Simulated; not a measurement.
# ScCoC2: a trial structure relaxed, part 2 of 2

Aim: relax ScCoC2 from this start, structure listed in a database for this formula (P4/nmm, No. 129), and see where it ends.

DFT PBE, scalar-relativistic, plane waves, PAW. Earlier steps stand in the parts before.

**3. Relaxing cell and atoms**

Contents of input.yaml:

```yaml
crystal:
  lattice:
    - [3.342811155, 0.0, 0.0]
    - [0.0, 3.342811155, 0.0]
    - [0.0, 0.0, 7.18148119]
  atoms:
    - { symbol: Sc, position: [0.5, 0.0, 0.65433093] }
    - { symbol: Sc, position: [0.0, 0.5, 0.34566907] }
    - { symbol: Co, position: [0.5, 0.5, 0.0] }
    - { symbol: Co, position: [0.0, 0.0, 0.0] }
    - { symbol: C, position: [0.0, 0.5, 0.85013185] }
    - { symbol: C, position: [0.5, 0.0, 0.34670389] }
    - { symbol: C, position: [0.5, 0.0, 0.14986815] }
    - { symbol: C, position: [0.0, 0.5, 0.65329611] }
basis:
  ecutwfc: 420
kpoints:
  mp_grid: { grid: [12, 12, 6] }
hamiltonian:
  xc: pbe
scf:
  occupations: { method: gaussian, width: 0.1 }
output:
  forces: true
  stress: true
  eigenvalues: true
relax:
  adjacent_minimum: "off"
  f_tol: 0.01
  max_steps: 80
  cell: { stress_tol: 0.05 }
```

Started as:

```bash
dft run input.yaml --threads 1 --pin off --max-ram 2560MiB --backend cpu --events-out ev --progress --plain --runs-dir out
```

Output:

```text
Warning: RAYON_NUM_THREADS=1 ignored (pool sized by the plan → 1); use --threads N
Engine: dft, aarch64-unknown-linux-gnu
Pseudopotentials: kind: paw
Pseudopotential: Sc, paw, valence charge 11, recommended cutoff 420 eV (normal), Sc.paw
Pseudopotential: Co, paw, valence charge 17, recommended cutoff 420 eV (normal), Co.paw
Pseudopotential: C, paw, valence charge 4, recommended cutoff 420 eV (normal), C.paw
Functional definition: PBE
  parameter kappa = 0.804
  parameter beta = 0.06672455060314922
  exchange = pbe_x(kappa = kappa, mu = beta*pi^2/3)
  correlation = pbe_c(beta = beta)
Crystal: 8 atoms, lattice volume = 80.249 Å³
Basis set: ecut = 420 eV, 1585 PW (Γ), exchange–correlation on 48×48×100 points (8 copies of the dense FFT grid, shifted against one another)
Bands: 44, of which v1, the nominal top of the filled ones, is band 36 counted from 1 (35 counted from 0)
Symmetry: 16 space group operations
Space group: P4/nmm (ITA 129), of the structure as read, at distance tolerance 4.3e-5 Å
k-points: 112 of 864
Non-local potential: Sc, projectors of the file, l = 0: 3, l = 1: 2, l = 2: 3, l = 3: 1
Non-local potential: Co, projectors of the file, l = 0: 3, l = 1: 2, l = 2: 3, l = 3: 1
Non-local potential: C, projectors of the file, l = 0: 2, l = 1: 2, l = 2: 1
PAW form: soft (Blöchl's): semilocal exchange-correlation on the pseudo side does not see the compensation charge
PAW one-centre angular grid: Sc, 590 points (default); XC on 64 Gauss nodes
PAW one-centre angular grid: Co, 590 points (default); XC on 64 Gauss nodes
PAW one-centre angular grid: C, 110 points (default); XC on 64 Gauss nodes
Initial density: superposition of atomic densities (neutral atoms: chi_scale 0, normalization atom), corrected by the library's trained network
Initial wavefunctions: pseudopotential atomic-orbital guess
Functional: x = pbe(κ = 0.804, μ = 0.2195149727645171), c = pbe(β = 0.06672455060314922)
SCF iter   1: F=—  HF=-15530.324053 eV  |F-HF|=—  |Δ(HF+E_count)|=         —  Δρ=9.85e-3  dr2=6.27e-2  ethr=1.77e-3  ⟨swp⟩=5.1  Hψ=17008  notcnv=0
preconditioner: auto → Kerker (q_TF=auto, 2.679 Å⁻¹)  [metal: Δε(μ)=0.028 eV  Ē_g=12.454 eV  σ=0.100 eV  W_gap=0.16  n_scr=30 (ndim 8)  ℏωp=29.9 eV  f_vac=0.000  D(μ)=1.30/eV (n_scr^D=2)]
SCF iter   2: F=—  HF=-15530.316483 eV  |F-HF|=—  |Δ(HF+E_count)|=   7.57e-3  Δρ=3.07e-3  dr2=2.12e-2  ethr=8.71e-5  ⟨swp⟩=2.0  Hψ=7232  notcnv=0  defer=2
SCF iter   3: F=—  HF=-15530.314566 eV  |F-HF|=—  |Δ(HF+E_count)|=   1.92e-3  Δρ=1.47e-3  dr2=6.37e-3  ethr=2.94e-5  ⟨swp⟩=1.0  Hψ=4610  notcnv=0  defer=2
SCF iter   4: F=—  HF=-15530.313621 eV  |F-HF|=—  |Δ(HF+E_count)|=   9.45e-4  Δρ=8.36e-4  dr2=1.15e-3  ethr=8.85e-6  ⟨swp⟩=2.0  Hψ=5960  notcnv=0  defer=2
SCF iter   5: F=—  HF=-15530.313540 eV  |F-HF|=—  |Δ(HF+E_count)|=   8.10e-5  Δρ=3.63e-4  dr2=1.42e-4  ethr=1.59e-6  ⟨swp⟩=1.1  Hψ=4629  notcnv=0  defer=2
SCF iter   6: F=—  HF=-15530.313524 eV  |F-HF|=—  |Δ(HF+E_count)|=   1.56e-5  Δρ=4.81e-5  dr2=2.01e-6  ethr=1.97e-7  ⟨swp⟩=1.5  Hψ=4762  notcnv=0  defer=2
SCF iter   7: F=—  HF=-15530.313518 eV  |F-HF|=—  |Δ(HF+E_count)|=   5.86e-6  Δρ=2.80e-5  dr2=5.52e-7  ethr=2.80e-9  ⟨swp⟩=2.8  Hψ=10146  notcnv=0  defer=9
SCF iter   8: F=-15530.313518 eV  HF=-15530.313518 eV  |F-HF|=4.00e-8  |Δ(HF+E_count)|=   7.94e-9  Δρ=6.27e-6  dr2=3.64e-8  ethr=1.39e-10  ⟨swp⟩=7.8  Hψ=21159  notcnv=0
SCF 1 converged in 8 iterations: F = -15530.313518 eV  dr2 = 3.64e-8
relax step   1: F+E_penalty+E_count = -15530.31351842 eV  Δ(F+E_penalty+E_count) = +0.000e0 eV  max|allowed force component| = 9.293e-2 eV/Å  Δτ_max = 0.0000 Å  P = +2.426 GPa  Ω = 80.249 Å³  (8 SCF iters, dr2 threshold 1.00e-7 eV, accepted)
Crystal: 8 atoms, lattice volume = 80.929 Å³
Basis set: ecut = 420 eV, 1601 PW (Γ), exchange–correlation on 48×48×100 points (8 copies of the dense FFT grid, shifted against one another)
Initial density: handed on by an earlier stage of this run
Initial wavefunctions: those handed on with the density
iter 1 solved again at ethr=7.43e-6 eV; its pass at ethr=3.10e-3 eV (dr2=5.35e-3 eV) is discarded
SCF iter   1: F=—  HF=-15530.321491 eV  |F-HF|=—  |Δ(HF+E_count)|=         —  Δρ=2.60e-3  dr2=5.15e-3  ethr=7.43e-6  ⟨swp⟩=2.0  Hψ=22134  notcnv=0
preconditioner: auto → Kerker (q_TF=auto, 2.676 Å⁻¹)  [metal: Δε(μ)=0.025 eV  Ē_g=12.434 eV  σ=0.100 eV  W_gap=0.14  n_scr=30 (ndim 8)  ℏωp=29.8 eV  f_vac=0.000  D(μ)=1.31/eV (n_scr^D=2)]
SCF iter   2: F=—  HF=-15530.320947 eV  |F-HF|=—  |Δ(HF+E_count)|=   5.43e-4  Δρ=8.57e-4  dr2=7.32e-4  ethr=7.15e-6  ⟨swp⟩=1.2  Hψ=4962  notcnv=0
SCF iter   3: F=—  HF=-15530.320797 eV  |F-HF|=—  |Δ(HF+E_count)|=   1.51e-4  Δρ=2.08e-4  dr2=6.66e-5  ethr=1.02e-6  ⟨swp⟩=2.0  Hψ=6315  notcnv=0
SCF iter   4: F=—  HF=-15530.320786 eV  |F-HF|=—  |Δ(HF+E_count)|=   1.12e-5  Δρ=1.36e-4  dr2=2.85e-5  ethr=9.25e-8  ⟨swp⟩=2.0  Hψ=6591  notcnv=0
SCF iter   5: F=—  HF=-15530.320783 eV  |F-HF|=—  |Δ(HF+E_count)|=   2.20e-6  Δρ=2.20e-5  dr2=1.39e-6  ethr=3.96e-8  ⟨swp⟩=1.0  Hψ=4935  notcnv=0
SCF iter   6: F=-15530.320783 eV  HF=-15530.320783 eV  |F-HF|=2.05e-7  |Δ(HF+E_count)|=   1.17e-7  Δρ=1.06e-5  dr2=2.56e-7  ethr=1.11e-9  ⟨swp⟩=5.5  Hψ=19393  notcnv=0
the search or the solves at the SCF's close seem to have found levels that the self-consistency loop had missed (the run counts 2). By its estimate they hold under 1e-12 electrons; where the run keeps them, the occupations were computed again with them
SCF 2 converged in 6 iterations: F = -15530.320783 eV  dr2 = 2.56e-7
relax step   2: F+E_penalty+E_count = -15530.32078302 eV  Δ(F+E_penalty+E_count) = -7.265e-3 eV  max|allowed force component| = 4.944e-2 eV/Å  Δτ_max = 0.0069 Å  P = +0.709 GPa  Ω = 80.929 Å³  energy of the carried Pulay correction = -1.274e-3 eV  (6 SCF iters, dr2 threshold 8.00e-7 eV, accepted)
Crystal: 8 atoms, lattice volume = 81.170 Å³
Basis set: ecut = 420 eV, 1599 PW (Γ), exchange–correlation on 48×48×100 points (8 copies of the dense FFT grid, shifted against one another)
iter 1 solved again at ethr=1.09e-5 eV; its pass at ethr=3.10e-3 eV (dr2=7.83e-3 eV) is discarded
SCF iter   1: F=—  HF=-15530.322573 eV  |F-HF|=—  |Δ(HF+E_count)|=         —  Δρ=2.66e-3  dr2=7.96e-3  ethr=1.09e-5  ⟨swp⟩=2.5  Hψ=22214  notcnv=0
preconditioner: auto → Kerker (q_TF=auto, 2.674 Å⁻¹)  [metal: Δε(μ)=0.022 eV  Ē_g=12.425 eV  σ=0.100 eV  W_gap=0.12  n_scr=30 (ndim 8)  ℏωp=29.7 eV  f_vac=0.000  D(μ)=1.31/eV (n_scr^D=2)]
SCF iter   2: F=—  HF=-15530.322055 eV  |F-HF|=—  |Δ(HF+E_count)|=   5.18e-4  Δρ=9.31e-4  dr2=1.57e-3  ethr=1.09e-5  ⟨swp⟩=1.0  Hψ=4932  notcnv=0
SCF iter   3: F=—  HF=-15530.321869 eV  |F-HF|=—  |Δ(HF+E_count)|=   1.86e-4  Δρ=3.89e-4  dr2=3.07e-4  ethr=2.17e-6  ⟨swp⟩=1.1  Hψ=4940  notcnv=0
SCF iter   4: F=—  HF=-15530.321816 eV  |F-HF|=—  |Δ(HF+E_count)|=   5.29e-5  Δρ=1.70e-4  dr2=1.89e-5  ethr=4.26e-7  ⟨swp⟩=2.0  Hψ=5407  notcnv=0
SCF iter   5: F=—  HF=-15530.321812 eV  |F-HF|=—  |Δ(HF+E_count)|=   3.98e-6  Δρ=5.20e-5  dr2=2.51e-6  ethr=2.63e-8  ⟨swp⟩=2.0  Hψ=6703  notcnv=0
SCF iter   6: F=-15530.321811 eV  HF=-15530.321812 eV  |F-HF|=5.64e-7  |Δ(HF+E_count)|=   5.44e-8  Δρ=1.73e-5  dr2=6.55e-7  ethr=1.11e-9  ⟨swp⟩=5.6  Hψ=19138  notcnv=0
SCF 3 converged in 6 iterations: F = -15530.321811 eV  dr2 = 6.55e-7
relax step   3: F+E_penalty+E_count = -15530.32181131 eV  Δ(F+E_penalty+E_count) = -1.028e-3 eV  max|allowed force component| = 3.307e-2 eV/Å  Δτ_max = 0.0039 Å  P = -0.006 GPa  Ω = 81.170 Å³  energy of the carried Pulay correction = -1.723e-3 eV  (6 SCF iters, dr2 threshold 8.00e-7 eV, accepted)
[... 11 lines left out ...]
relax step   4: F+E_penalty+E_count = -15530.32183134 eV  Δ(F+E_penalty+E_count) = -2.003e-5 eV  max|allowed force component| = 1.726e-2 eV/Å  Δτ_max = 0.0018 Å  P = -0.008 GPa  Ω = 81.190 Å³  energy of the carried Pulay correction = -1.760e-3 eV  (6 SCF iters, dr2 threshold 6.83e-8 eV, accepted)
[... 10 lines left out ...]
relax step   5: F+E_penalty+E_count = -15530.32184636 eV  Δ(F+E_penalty+E_count) = -1.502e-5 eV  max|allowed force component| = 3.269e-3 eV/Å  Δτ_max = 0.0006 Å  P = -0.004 GPa  Ω = 81.188 Å³  energy of the carried Pulay correction = -1.756e-3 eV  (6 SCF iters, dr2 threshold 1.86e-8 eV, accepted)
[... 11 lines left out ...]
relax step   6: F+E_penalty+E_count = -15530.32381432 eV  Δ(F+E_penalty+E_count) = -1.968e-3 eV  max|allowed force component| = 3.435e-3 eV/Å  Δτ_max = 0.0000 Å  P = +0.028 GPa  Ω = 81.188 Å³  stress off target by 5.20e-2 GPa  SCF on the basis re-selected at this cell (its energy is not comparable with the rows above)  (6 SCF iters)
[... 10 lines left out ...]
relax step   7: F+E_penalty+E_count = -15530.32378758 eV  Δ(F+E_penalty+E_count) = +2.673e-5 eV  max|allowed force component| = 9.945e-3 eV/Å  Δτ_max = 0.0005 Å  P = +0.022 GPa  Ω = 81.200 Å³  energy of the carried Pulay correction = -2.615e-5 eV  (6 SCF iters, dr2 threshold 6.75e-9 eV, rejected (line search))
[... 11 lines left out ...]
relax step   8: F+E_penalty+E_count = -15530.32379486 eV  Δ(F+E_penalty+E_count) = +1.946e-5 eV  max|allowed force component| = 2.011e-4 eV/Å  Δτ_max = 0.0001 Å  P = +0.004 GPa  Ω = 81.200 Å³  energy of the carried Pulay correction = -2.356e-5 eV  (8 SCF iters, accepted)
iter 1 solved again at ethr=5.98e-7 eV; its pass at ethr=3.10e-3 eV (dr2=4.30e-4 eV) is discarded
SCF iter   1: F=—  HF=-15530.323914 eV  |F-HF|=—  |Δ(HF+E_count)|=         —  Δρ=5.48e-6  dr2=7.98e-9  ethr=5.98e-7  ⟨swp⟩=3.1  Hψ=28594  notcnv=0
eigensolver tolerance schedule: the retry pair's looser diagonalisation over-reported the residual by 53924.41 of it (diagonalisation noise at an unbounded share of the residual, at the tolerance the schedule requests for it); recorded, not acted on — ethr = c·dr2/N_el stays at c = 1.0e-1
SCF iter   2: F=—  HF=-15530.323813 eV  |F-HF|=—  |Δ(HF+E_count)|=   1.02e-4  Δρ=2.49e-6  dr2=1.99e-9  ethr=1.11e-11  ⟨swp⟩=4.0  Hψ=13768  notcnv=0
SCF iter   3: F=—  HF=-15530.323813 eV  |F-HF|=—  |Δ(HF+E_count)|=  6.08e-10  Δρ=1.65e-6  dr2=7.68e-10  ethr=2.76e-12  ⟨swp⟩=1.0  Hψ=4929  notcnv=0
SCF iter   4: F=—  HF=-15530.323813 eV  |F-HF|=—  |Δ(HF+E_count)|=  4.62e-10  Δρ=8.49e-7  dr2=1.78e-10  ethr=1.07e-12  ⟨swp⟩=2.2  Hψ=5808  notcnv=0
iter 5 did not close the SCF: its close was put off for the readings that it lacked (scf_convergence_deferred on its scf_iter line)
SCF iter   5: F=-15530.323813 eV  HF=-15530.323813 eV  |F-HF|=1.82e-12  |Δ(HF+E_count)|=  1.95e-10  Δρ=1.73e-7  dr2=7.71e-12  ethr=1.00e-12  ⟨swp⟩=1.5  Hψ=5007  notcnv=0
SCF iter   6: F=-15530.323813 eV  HF=-15530.323813 eV  |F-HF|=1.82e-12  |Δ(HF+E_count)|=  9.09e-12  Δρ=8.03e-8  dr2=1.75e-12  ethr=1.00e-12  ⟨swp⟩=2.6  Hψ=14754  notcnv=0
SCF 9 converged in 6 iterations: F = -15530.323813 eV  dr2 = 1.75e-12
relax step   9: F+E_penalty+E_count = -15530.32381284 eV  Δ(F+E_penalty+E_count) = -1.799e-5 eV  max|allowed force component| = 2.068e-4 eV/Å  Δτ_max = 0.0000 Å  P = +0.004 GPa  Ω = 81.200 Å³  stress off target by 9.22e-3 GPa  SCF on the basis re-selected at this cell (its energy is not comparable with the rows above)  (6 SCF iters)
basis re-selected at this cell: Δ(F+E_penalty+E_count) = -1.799e-5 eV, ΔP = +0.000 GPa vs the last step (what re-selecting the basis moved, of the pressure what is left beyond the Pulay correction that the steps carried, after the strain that the cell walked since its last selection, with what the two solves' SCF thresholds leave and, on support functions, any second-order correction that the steps lacked; it is no measure of the basis error at this ecutwfc). This SCF's stress stands 9.22e-3 GPa from its target on what of the cell is left free (relax.cell.stress_tol is 5.00e-2 GPa) and its largest allowed force component is 2.07e-4 eV/Å (relax.f_tol is 1.00e-2 eV/Å): within both
SCF converged after 6 iterations
Free energy (F): -15530.323813 eV
Harris-Foulkes:  -15530.323813 eV  (|F-HF|=1.82e-12)
Internal energy: -15530.317332 eV  (E = F + TS)
E sigma→0 (E₀):  -15530.320573 eV
Entropy (-TS):   -0.006481 eV (-0.810 meV/atom)
Fermi energy:    14.471686 eV
--- Per-component energies (eV) ---
  E_band       = -756.225834
  E_kinetic    = 1797.556139
  E_local      = -10520.113704  (includes V_loc(G=0)·N_el)
  E_nonlocal   = 1178.886618
  E_hartree    = 4469.586961
  E_xc         = -725.032146
  E_vxc        = -915.405136  (∫ρ·V_xc dr)
  E_paw        = -5337.463524  (= ΣΔE_a)
  E_vpaw       = -1236.323868  (= ΣTr[D̂ρ^β])
  E_aug_tail   = 0.000196  (compensation charges beyond the density's cutoff)
  E_ewald      = -6393.737873
  E_smearing   = -0.006481  (= −TS)
  E_closure    = 0.000000  (closes the sum)
  Σ components = -15530.323813   (vs F -15530.323813, Δ=0.00e0)
--- Forces (eV/Å), atoms counted from 1 ---
  atom   1  Sc     0.00000000     0.00000000    -0.00000302
  atom   2  Sc    -0.00000000     0.00000000     0.00000302
  atom   3  Co     0.00000000     0.00000000     0.00000000
  atom   4  Co    -0.00000000     0.00000000    -0.00000000
  atom   5  C     -0.00000000     0.00000000     0.00020678
  atom   6  C      0.00000000     0.00000000    -0.00018193
  atom   7  C      0.00000000     0.00000000    -0.00020678
  atom   8  C     -0.00000000     0.00000000     0.00018193
  max |Σ_I F_I| component: 0.00e0 eV/Å
--- Stress (GPa, compression-positive) ---
        0.009225       0.000000       0.000000
        0.000000       0.009225       0.000000
        0.000000       0.000000      -0.005619
  P = ⅓ Tr σ = 0.0043 GPa (0.043 kbar)
--- Band table (eV; the first three rows and the last of 112) ---
  k-point 0: bands = ["-80.6009", "-80.5328", "-44.0874", "-44.0874", "-43.8324", "-43.8324", "-43.7563", "-43.6929", "-34.5012", "-34.4527", "-13.2878", "-13.1122", "-13.1122", "-13.0823", "-13.0156", "-13.0156", "-0.9490", "-0.2439", "4.1787", "6.0452", "8.4288", "9.2583", "9.2583", "9.4604", "10.3893", "10.3893", "10.7880", "12.5219", "12.9504", "13.8876", "13.8876", "14.0110", "14.1685", "14.1685", "14.2450", "14.7577", "14.7577", "14.7879", "15.1377", "15.3562", "17.1963", "17.2034", "17.8164", "18.6092"]
  k-point 1: bands = ["-80.6009", "-80.5328", "-44.0874", "-44.0874", "-43.8324", "-43.8324", "-43.7563", "-43.6929", "-34.5012", "-34.4527", "-13.2870", "-13.1122", "-13.1122", "-13.0832", "-13.0155", "-13.0155", "-0.9169", "-0.2823", "4.2126", "5.9381", "8.5091", "9.2662", "9.2662", "9.5609", "10.3810", "10.3810", "10.7880", "12.5468", "12.9895", "13.8011", "13.8493", "13.8493", "13.9760", "13.9760", "14.2442", "14.5717", "15.1294", "15.1294", "15.1377", "15.5501", "17.1922", "17.2847", "17.8211", "18.1904"]
  k-point 2: bands = ["-80.6009", "-80.5328", "-44.0874", "-44.0874", "-43.8324", "-43.8324", "-43.7563", "-43.6928", "-34.5011", "-34.4528", "-13.2854", "-13.1123", "-13.1123", "-13.0851", "-13.0155", "-13.0155", "-0.8376", "-0.3742", "4.2894", "5.7321", "8.6437", "9.2827", "9.2827", "9.7906", "10.3636", "10.3636", "10.7881", "12.6453", "13.0829", "13.3335", "13.6809", "13.6809", "13.8905", "13.8905", "14.2271", "14.2834", "15.1377", "15.7945", "15.8050", "15.8050", "17.1840", "17.4211", "17.4211", "17.4439"]
  k-point 111: bands = ["-80.5662", "-80.5662", "-44.1251", "-44.1251", "-43.8065", "-43.8065", "-43.7237", "-43.7237", "-34.4454", "-34.4454", "-13.3029", "-13.3029", "-13.1544", "-13.1544", "-13.1409", "-13.1409", "0.1644", "0.1644", "6.4034", "6.4034", "7.6425", "7.6425", "9.2673", "9.2673", "10.4660", "10.4660", "11.5329", "11.5329", "11.6360", "11.6360", "12.3772", "12.3772", "13.4213", "13.4213", "13.8750", "13.8750", "14.2829", "14.2829", "16.4907", "16.4907", "17.8408", "17.8408", "18.7431", "18.7431"]
--- Relaxed structure (7 steps of the walk, 6 accepted, 2 SCFs on fresh bases) ---
  F+E_penalty+E_count = -15530.32381284 eV   max|allowed force component| = 2.068e-4 eV/Å   (the final SCF, on the basis selected at the relaxed cell)
  cell:  # Å, volume = 81.2001 Å³
    - [3.3643937061410676, -3.0318180609042905e-34, 0.0]
    - [-3.0318180609042905e-34, 3.3643937061410676, 0.0]
    - [0.0, 0.0, 7.173691968003467]
  atoms:
    - { symbol: Sc, position: [0.5, 1.6207476916056673e-35, 0.6533541033291033] }
    - { symbol: Sc, position: [-1.53740700969841e-35, 0.5, 0.34664589667089685] }
    - { symbol: Co, position: [0.5, 0.5, 4.717873234472289e-22] }
    - { symbol: Co, position: [2.851165607190008e-35, -1.2374508845216623e-35, 4.717873234473094e-22] }
    - { symbol: C, position: [-4.346374803264481e-36, 0.5, 0.8503997072944942] }
    - { symbol: C, position: [0.5, 1.578901526428613e-36, 0.34677227911272024] }
    - { symbol: C, position: [0.5, 1.8039565324228875e-36, 0.14960029270550612] }
    - { symbol: C, position: [-1.582418010897266e-35, 0.5, 0.6532277208872801] }
```

Wall time 3.6 min (1 thread of Arm Neoverse V1, shared host); peak memory 0.58 GiB.

The steps of the relaxation:

```
step  energy from step 1 (eV/cell)  largest force component (eV/Å)  pressure (GPa)  volume (Å³)
   1                        0.0000                          0.0929            2.43        80.25
   2                       -0.0073                          0.0494            0.71        80.93
   3                       -0.0083                          0.0331           -0.01        81.17
   4                       -0.0083                          0.0173           -0.01        81.19
   5                       -0.0083                          0.0033            0.00        81.19
   6                       -0.0103                          0.0034            0.03        81.19
   7                       -0.0103                          0.0099            0.02        81.20
   8                       -0.0103                          0.0002            0.00        81.20
   9                       -0.0103                          0.0002            0.00        81.20
```

Step 1 is the start. Steps 6, 9 each repeat the geometry before them on a plane-wave basis chosen anew, so the energy can jump there without any move. Step 7 was tried and not accepted.

|  | before | after | change |
| --- | --- | --- | --- |
| a (Å) | 3.343 | 3.364 | +0.6 % |
| b (Å) | 3.343 | 3.364 | +0.6 % |
| c (Å) | 7.181 | 7.174 | -0.1 % |
| volume (Å³/atom) | 10.03 | 10.15 | +1.2 % |
| shortest distance (Å) | 1.414 | 1.414 | +0.1 % |
| space group (0.01 Å) | P4/nmm | P4/nmm | same |

Forces and stress were held to the start's 16 operations: a distortion of lower symmetry was not tested.

**4. Variant: ecutrho_ratio 8, preconditioner kerker_dos**

Contents of input.yaml:

```yaml
crystal:
  lattice:
    - [3.3643937061, 0.0, 0.0]
    - [0.0, 3.3643937061, 0.0]
    - [0.0, 0.0, 7.173691968]
  atoms:
    - { symbol: Sc, position: [0.5, 0.0, 0.6533541033] }
    - { symbol: Sc, position: [0.0, 0.5, 0.3466458967] }
    - { symbol: Co, position: [0.5, 0.5, 0.0] }
    - { symbol: Co, position: [0.0, 0.0, 0.0] }
    - { symbol: C, position: [0.0, 0.5, 0.8503997073] }
    - { symbol: C, position: [0.5, 0.0, 0.3467722791] }
    - { symbol: C, position: [0.5, 0.0, 0.1496002927] }
    - { symbol: C, position: [0.0, 0.5, 0.6532277209] }
basis:
  ecutwfc: 420
  ecutrho_ratio: 8
kpoints:
  mp_grid: { grid: [12, 12, 6] }
hamiltonian:
  xc: pbe
scf:
  occupations: { method: gaussian, width: 0.1 }
  mixing: { preconditioner: kerker_dos }
output:
  forces: true
  eigenvalues: true
  stress: true
```

Started as:

```bash
dft run input.yaml --threads 1 --pin off --max-ram 2560MiB --backend cpu --events-out ev --progress --plain --runs-dir out
```

Output (excerpt; [...] marks lines left out):

```text
Warning: RAYON_NUM_THREADS=1 ignored (pool sized by the plan → 1); use --threads N
[...]
Pseudopotentials: kind: paw
Pseudopotential: Sc, paw, valence charge 11, recommended cutoff 420 eV (normal), Sc.paw
Pseudopotential: Co, paw, valence charge 17, recommended cutoff 420 eV (normal), Co.paw
Pseudopotential: C, paw, valence charge 4, recommended cutoff 420 eV (normal), C.paw
Functional definition: PBE
[...]
Crystal: 8 atoms, lattice volume = 81.200 Å³
[...]
  atom   5  C      0.00000000     0.00000000     0.00021292
  atom   6  C      0.00000000     0.00000000    -0.00018477
  atom   7  C      0.00000000     0.00000000    -0.00021292
  atom   8  C      0.00000000     0.00000000     0.00018477
[...]
--- Stress (GPa, compression-positive) ---
        0.009239       0.000000       0.000000
        0.000000       0.009239       0.000000
        0.000000       0.000000      -0.005436
  P = ⅓ Tr σ = 0.0043 GPa (0.043 kbar)
--- Band table (eV; the first three rows and the last of 112) ---
[...]
```

Wall time 24 s (1 thread of Arm Neoverse V1, shared host); peak memory 0.6 GiB.

| run | ending | energy change | pressure (GPa) | gap (eV) | force (eV/Å) | cycles | time |
| --- | --- | --- | --- | --- | --- | --- | --- |
| step 3 | converged | 0 | 0.0 | 0.00 | 0.00 | - | 3.6 min |
| variant | converged | 0.0 meV/atom | 0.0 | 0.00 | 0.00 | 9 | 24 s |

Changing the numerical grids and mixing hardly moves the energy: 0.0 meV/atom.

**5. Results**

The summary covers parts 1 to 2. Changes of volume or cell count from the first structure of part 1.

Formation energies count from the elements, computed with the same settings in runs not shown here.

| quantity | value |
| --- | --- |
| cell | a = 3.364 Å, b = 3.364 Å, c = 7.174 Å, α = 90.00°, β = 90.00°, γ = 90.00° |
| space group | P4/nmm (No. 129) |
| volume | 10.15 Å³/atom |
| gap on the mesh | none (metal) |
| formation energy from the elements | -0.327 eV/atom |

What this shows: The space group stayed P4/nmm, and from the first guess the volume went from 10.03 to 10.15 Å³/atom. With -0.33 eV/atom it lies under the elements, which doesn't yet make it stable against other compounds of them. A spin-polarised run here lost its starting moments, which speaks against magnetism, though one start doesn't rule it out.
